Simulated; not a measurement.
# CH₄Cl₂FMoNO: one molecule under many settings

How do the results and run time of CH₄Cl₂FMoNO respond when the settings are drawn wide?

The runs use an electronic-structure code, Gaussian basis; the settings change from run to run.

**1. The relaxed structure**

The geometry comes from an earlier relaxation with PBE0-D4 in a triple-zeta def2 set; it is a stationary point, not always the lowest conformer. Mo takes a core potential in def2 sets; no spin-orbit term is included.

SMILES `C[N]=[Mo]([OH])([F])([Cl])[Cl]`, 11 atoms, charge 0, spin multiplicity 1.

Atoms are counted from 1 here; the program's logs count them from 0.

Bond lengths: C1–N2 1.405 Å, C1–H8 1.095 Å, C1–H9 1.098 Å, C1–H10 1.095 Å, N2–Mo3 1.714 Å, Mo3–O4 1.842 Å, Mo3–F5 1.842 Å, Mo3–Cl6 2.358 Å, Mo3–Cl7 2.300 Å, O4–H11 0.963 Å. Angles: N2–C1–H8 110.4°, N2–C1–H9 108.5°, N2–C1–H10 110.6°, H8–C1–H9 109.2°, H8–C1–H10 109.1°, H9–C1–H10 109.1°, C1–N2–Mo3 161.9°, N2–Mo3–O4 99.8°, N2–Mo3–F5 95.0°, N2–Mo3–Cl6 167.4°, N2–Mo3–Cl7 85.6°, O4–Mo3–F5 116.2°, O4–Mo3–Cl6 91.1°, O4–Mo3–Cl7 115.0°, F5–Mo3–Cl6 85.7°, F5–Mo3–Cl7 127.8°, Cl6–Mo3–Cl7 84.1°, Mo3–O4–H11 118.1°.

**2. B3LYP5/def2-SVP**

Options: unrestricted orbitals, high accuracy.

File in.yaml:

```yaml
crystal:
  periodic: [false, false, false]
  atoms:
    - {symbol: C, position_ang: [0.945720, -1.619425, -0.443335]}
    - {symbol: N, position_ang: [0.092209, -0.515897, -0.276121]}
    - {symbol: Mo, position_ang: [-0.477541, 1.075080, 0.012934]}
    - {symbol: O, position_ang: [-1.840720, 0.709121, 1.196823]}
    - {symbol: F, position_ang: [-0.976283, 1.386263, -1.732683]}
    - {symbol: Cl, position_ang: [-0.770015, 3.393857, 0.323012]}
    - {symbol: Cl, position_ang: [1.575979, 1.446896, 0.979161]}
    - {symbol: H, position_ang: [1.086567, -1.836188, -1.507046]}
    - {symbol: H, position_ang: [1.917634, -1.379344, 0.007657]}
    - {symbol: H, position_ang: [0.531695, -2.504686, 0.050095]}
    - {symbol: H, position_ang: [-2.020047, -0.212577, 1.410203]}
basis:
  gaussian: {orbitals: def2-SVP}
magnetization: {spin_polarized: true, initial_magnetization: 0}
hamiltonian: {xc: {name: B3LYP5}}
accuracy: high
output: {forces: true}
```

Run with:

```sh
> dft run in.yaml --threads 2 --pin off --events-out ev --progress --plain --max-ram 31744MiB --backend cpu
```

Output, shortened:

```text
Functional definition: B3LYP5
  name "B3LYP5"
  cite "Stephens, Devlin, Chabalowski & Frisch, J. Phys. Chem. 98, 11623 (1994) doi:10.1021/j100096a001"
  cite "Becke, Phys. Rev. A 38, 3098 (1988) doi:10.1103/PhysRevA.38.3098"
  cite "Lee, Yang & Parr, Phys. Rev. B 37, 785 (1988) doi:10.1103/PhysRevB.37.785"
  cite "Vosko, Wilk & Nusair, Can. J. Phys. 58, 1200 (1980) doi:10.1139/p80-159"
[...]
3274 factors; integrals over basis functions are off by at most 1.1e-8 eV
[...]
mean field -34241.21550404 eV, -1258.3414602441 hartree, gradient 1.2e-8 eV, S^2 0.000000; 0 other end points of the search recorded, 0 dependent functions left out
[...]
reference -34241.21555362 eV, -1258.3414620659 hartree; 41, 41 occupied and 102, 102 virtual orbitals, 3274 factors
Total energy: -34241.21555362 eV, -1258.3414620659 hartree
Atom 0 at     0.945720    -1.619425    -0.443335 Å, force    -0.028197     0.012142    -0.006995 eV/Å
Atom 1 at     0.092209    -0.515897    -0.276121 Å, force     0.006764    -0.514234    -0.110476 eV/Å
Atom 2 at    -0.477541     1.075080     0.012934 Å, force    -0.262463     0.428361    -0.062101 eV/Å
Atom 3 at    -1.840720     0.709121     1.196823 Å, force    -0.233722     0.170813     0.202699 eV/Å
Atom 4 at    -0.976283     1.386263    -1.732683 Å, force    -0.126915     0.050933    -0.419407 eV/Å
Atom 5 at    -0.770015     3.393857     0.323012 Å, force    -0.092138     0.469716     0.034095 eV/Å
Atom 6 at     1.575979     1.446896     0.979161 Å, force     0.583732     0.089403     0.297768 eV/Å
Atom 7 at     1.086567    -1.836188    -1.507046 Å, force     0.071677    -0.104912    -0.323080 eV/Å
Atom 8 at     1.917634    -1.379344     0.007657 Å, force     0.303141     0.038153     0.123853 eV/Å
Atom 9 at     0.531695    -2.504686     0.050095 Å, force    -0.097191    -0.296624     0.139792 eV/Å
Atom 10 at    -2.020047    -0.212577     1.410203 Å, force    -0.124688    -0.343748     0.123852 eV/Å
Dipole moment:     0.114825    -1.418057     0.058160 e Å
```

Run time: 25 s. Hardware: 2 threads of AMD EPYC 7R13, shared host; peak memory 1.3 GiB.

Largest force 0.661 eV/Å, dipole 6.84 D, ⟨S²⟩ 0.000.

**3. SVWN5/def2-SVP**

This run has atoms shaken by 0.15 Å.

File in.yaml:

```yaml
crystal:
  periodic: [false, false, false]
  atoms:
    - {symbol: C, position_ang: [1.153303, -1.774112, -0.216386]}
    - {symbol: N, position_ang: [0.068139, -0.465783, -0.477468]}
    - {symbol: Mo, position_ang: [-0.479205, 1.324240, 0.158892]}
    - {symbol: O, position_ang: [-2.004149, 0.657824, 1.048437]}
    - {symbol: F, position_ang: [-0.740995, 1.400459, -1.642674]}
    - {symbol: Cl, position_ang: [-0.650681, 3.438016, 0.388996]}
    - {symbol: Cl, position_ang: [1.586048, 1.403170, 1.039684]}
    - {symbol: H, position_ang: [1.488085, -1.846044, -1.540348]}
    - {symbol: H, position_ang: [2.137543, -1.559314, 0.008478]}
    - {symbol: H, position_ang: [0.799450, -2.699694, 0.062312]}
    - {symbol: H, position_ang: [-1.973856, -0.048970, 1.612456]}
basis:
  gaussian: {orbitals: def2-SVP}
hamiltonian: {xc: {name: SVWN5}}
output: {forces: true}
```

Same command.

Output, shortened:

```text
Functional definition: SVWN5
  name "SVWN5"
  cite "Dirac, Proc. Camb. Phil. Soc. 26, 376 (1930) doi:10.1017/S0305004100016108"
  cite "Slater, Phys. Rev. 81, 385 (1951) doi:10.1103/PhysRev.81.385"
  cite "Vosko, Wilk & Nusair, Can. J. Phys. 58, 1200 (1980) doi:10.1139/p80-159"
[...]
1546 factors; their error is unknown
[...]
mean field -34107.21600814 eV, -1253.4170695978 hartree, gradient 2.9e-5 eV, S^2 0.000000; 1 other end points of the search recorded, 0 dependent functions left out
[...]
reference -34107.21607588 eV, -1253.4170720871 hartree; 41, 41 occupied and 102, 102 virtual orbitals, 1546 factors
Total energy: -34107.21607588 eV, -1253.4170720871 hartree
Atom 0 at     1.153303    -1.774112    -0.216386 Å, force    -2.623487     5.392557    -7.991172 eV/Å
Atom 1 at     0.068139    -0.465783    -0.477468 Å, force     2.229813    -0.704424     4.766377 eV/Å
Atom 2 at    -0.479205     1.324240     0.158892 Å, force     0.300725    -9.747302    -4.002238 eV/Å
Atom 3 at    -2.004149     0.657824     1.048437 Å, force     0.789699     4.971698    -2.481064 eV/Å
Atom 4 at    -0.740995     1.400459    -1.642674 Å, force    -0.690501     1.832113    -0.500296 eV/Å
Atom 5 at    -0.650681     3.438016     0.388996 Å, force    -0.303117     3.274231     0.712694 eV/Å
Atom 6 at     1.586048     1.403170     1.039684 Å, force     0.492330     0.304816     0.705124 eV/Å
Atom 7 at     1.488085    -1.846044    -1.540348 Å, force    -1.175166    -0.428394     3.395001 eV/Å
Atom 8 at     2.137543    -1.559314     0.008478 Å, force     2.593766     1.453142     1.814174 eV/Å
Atom 9 at     0.799450    -2.699694     0.062312 Å, force    -1.721824    -2.484383     1.053134 eV/Å
Atom 10 at    -1.973856    -0.048970     1.612456 Å, force     0.107763    -3.864054     2.528267 eV/Å
Dipole moment:     0.099433    -0.514688     0.374958 e Å
```

Wall time 2.1 s (2 threads of AMD EPYC 7R13, shared host).

Largest force 10.541 eV/Å, dipole 3.10 D.

**4. B3LYP5/def2-TZVPP**

File in.yaml:

```yaml
crystal:
  periodic: [false, false, false]
  atoms:
    - {symbol: C, position_ang: [0.945720, -1.619425, -0.443335]}
    - {symbol: N, position_ang: [0.092209, -0.515897, -0.276121]}
    - {symbol: Mo, position_ang: [-0.477541, 1.075080, 0.012934]}
    - {symbol: O, position_ang: [-1.840720, 0.709121, 1.196823]}
    - {symbol: F, position_ang: [-0.976283, 1.386263, -1.732683]}
    - {symbol: Cl, position_ang: [-0.770015, 3.393857, 0.323012]}
    - {symbol: Cl, position_ang: [1.575979, 1.446896, 0.979161]}
    - {symbol: H, position_ang: [1.086567, -1.836188, -1.507046]}
    - {symbol: H, position_ang: [1.917634, -1.379344, 0.007657]}
    - {symbol: H, position_ang: [0.531695, -2.504686, 0.050095]}
    - {symbol: H, position_ang: [-2.020047, -0.212577, 1.410203]}
basis:
  gaussian: {orbitals: def2-TZVPP}
hamiltonian: {xc: {name: B3LYP5}}
```

Run with:

```sh
> dft run in.yaml --threads 2 --pin off --events-out ev --progress --plain --max-ram 31744MiB --backend cuda --devices 0, --max-vram 18GiB
```

Output, shortened:

```text
Functional definition: B3LYP5
  name "B3LYP5"
  cite "Stephens, Devlin, Chabalowski & Frisch, J. Phys. Chem. 98, 11623 (1994) doi:10.1021/j100096a001"
  cite "Becke, Phys. Rev. A 38, 3098 (1988) doi:10.1103/PhysRevA.38.3098"
  cite "Lee, Yang & Parr, Phys. Rev. B 37, 785 (1988) doi:10.1103/PhysRevB.37.785"
  cite "Vosko, Wilk & Nusair, Can. J. Phys. 58, 1200 (1980) doi:10.1139/p80-159"
[...]
1866 factors; their error is unknown
[...]
mean field -34259.59569326 eV, -1259.0169197391 hartree, gradient 4.6e-5 eV, S^2 0.000000; 0 other end points of the search recorded, 0 dependent functions left out
reference -34259.59602583 eV, -1259.0169319610 hartree; 41, 41 occupied and 279, 279 virtual orbitals, 1866 factors
Total energy: -34259.59602583 eV, -1259.0169319610 hartree
```

Run time: 3.9 s. Hardware: 1 × H100 (card shared with other runs) with 2 threads of AMD EPYC 7R13, shared host; peak host memory 0.87 GiB.

**5. LC-wPBE/STO-3G**

Set apart from the defaults: charge +1, multiplicity 2, finite nuclei, high accuracy.

in.yaml, as its differences from that of step 4:

```diff
@@ -15,3 +15,7 @@
 basis:
-  gaussian: {orbitals: def2-TZVPP}
-hamiltonian: {xc: {name: B3LYP5}}
+  gaussian: {orbitals: STO-3G, nuclear_model: gaussian}
+total_charge: 1
+magnetization: {spin_polarized: true, initial_magnetization: 1}
+hamiltonian: {xc: {name: LC-wPBE}}
+accuracy: high
+output: {forces: true}
```

Run with:

```sh
> dft run in.yaml --threads 2 --pin off --events-out ev --progress --plain --max-ram 31744MiB --backend cpu
```

Output, shortened:

```text
Functional definition: LC-wPBE
  name "LC-wPBE"
  cite "Vydrov & Scuseria, J. Chem. Phys. 125, 234109 (2006) doi:10.1063/1.2409292"
  cite "Heyd & Scuseria, J. Chem. Phys. 120, 7274 (2004) doi:10.1063/1.1668634"
  cite "Ernzerhof & Perdew, J. Chem. Phys. 109, 3313 (1998) doi:10.1063/1.476928"
  cite "Perdew, Burke & Ernzerhof, Phys. Rev. Lett. 77, 3865 (1996) doi:10.1103/PhysRevLett.77.3865"
  parent pbe
[...]
1546 factors; integrals over basis functions are off by at most 2.3e-8 eV
467 factors; integrals over basis functions are off by at most 1.8e-9 eV
[...]
mean field -139153.34190787 eV, -5113.7909935914 hartree, gradient 3.9e-8 eV, S^2 0.755869; 6 other end points of the search recorded, 0 dependent functions left out
[...]
reference -139153.34190787 eV, -5113.7909935914 hartree; 55, 54 occupied and 14, 15 virtual orbitals, 1546 factors
[...]
Atom 1 at     0.092209    -0.515897    -0.276121 Å, force    -2.708811     5.650901     0.859247 eV/Å
Atom 2 at    -0.477541     1.075080     0.012934 Å, force    -1.510732    -6.998095    -2.975294 eV/Å
Atom 3 at    -1.840720     0.709121     1.196823 Å, force     2.624763     3.868029    -2.698118 eV/Å
Atom 4 at    -0.976283     1.386263    -1.732683 Å, force     0.874168    -0.216154     3.872942 eV/Å
Atom 5 at    -0.770015     3.393857     0.323012 Å, force     0.554048     1.717832     0.631817 eV/Å
Atom 6 at     1.575979     1.446896     0.979161 Å, force    -0.764581     1.268285    -0.118457 eV/Å
Atom 7 at     1.086567    -1.836188    -1.507046 Å, force     0.075402    -0.116851    -0.432642 eV/Å
Atom 8 at     1.917634    -1.379344     0.007657 Å, force     0.381719     0.069609     0.184267 eV/Å
Atom 9 at     0.531695    -2.504686     0.050095 Å, force    -0.128620    -0.372935     0.204230 eV/Å
Atom 10 at    -2.020047    -0.212577     1.410203 Å, force    -0.672960    -2.873779     0.774410 eV/Å
Dipole moment:    -0.373497    -0.816708    -0.121964 e Å
```

It took 20 s on 2 threads of AMD EPYC 7R13, shared host; peak memory 0.49 GiB.

Largest force 7.753 eV/Å, ⟨S²⟩ 0.756.

(Part 1 of 2 ends here.)
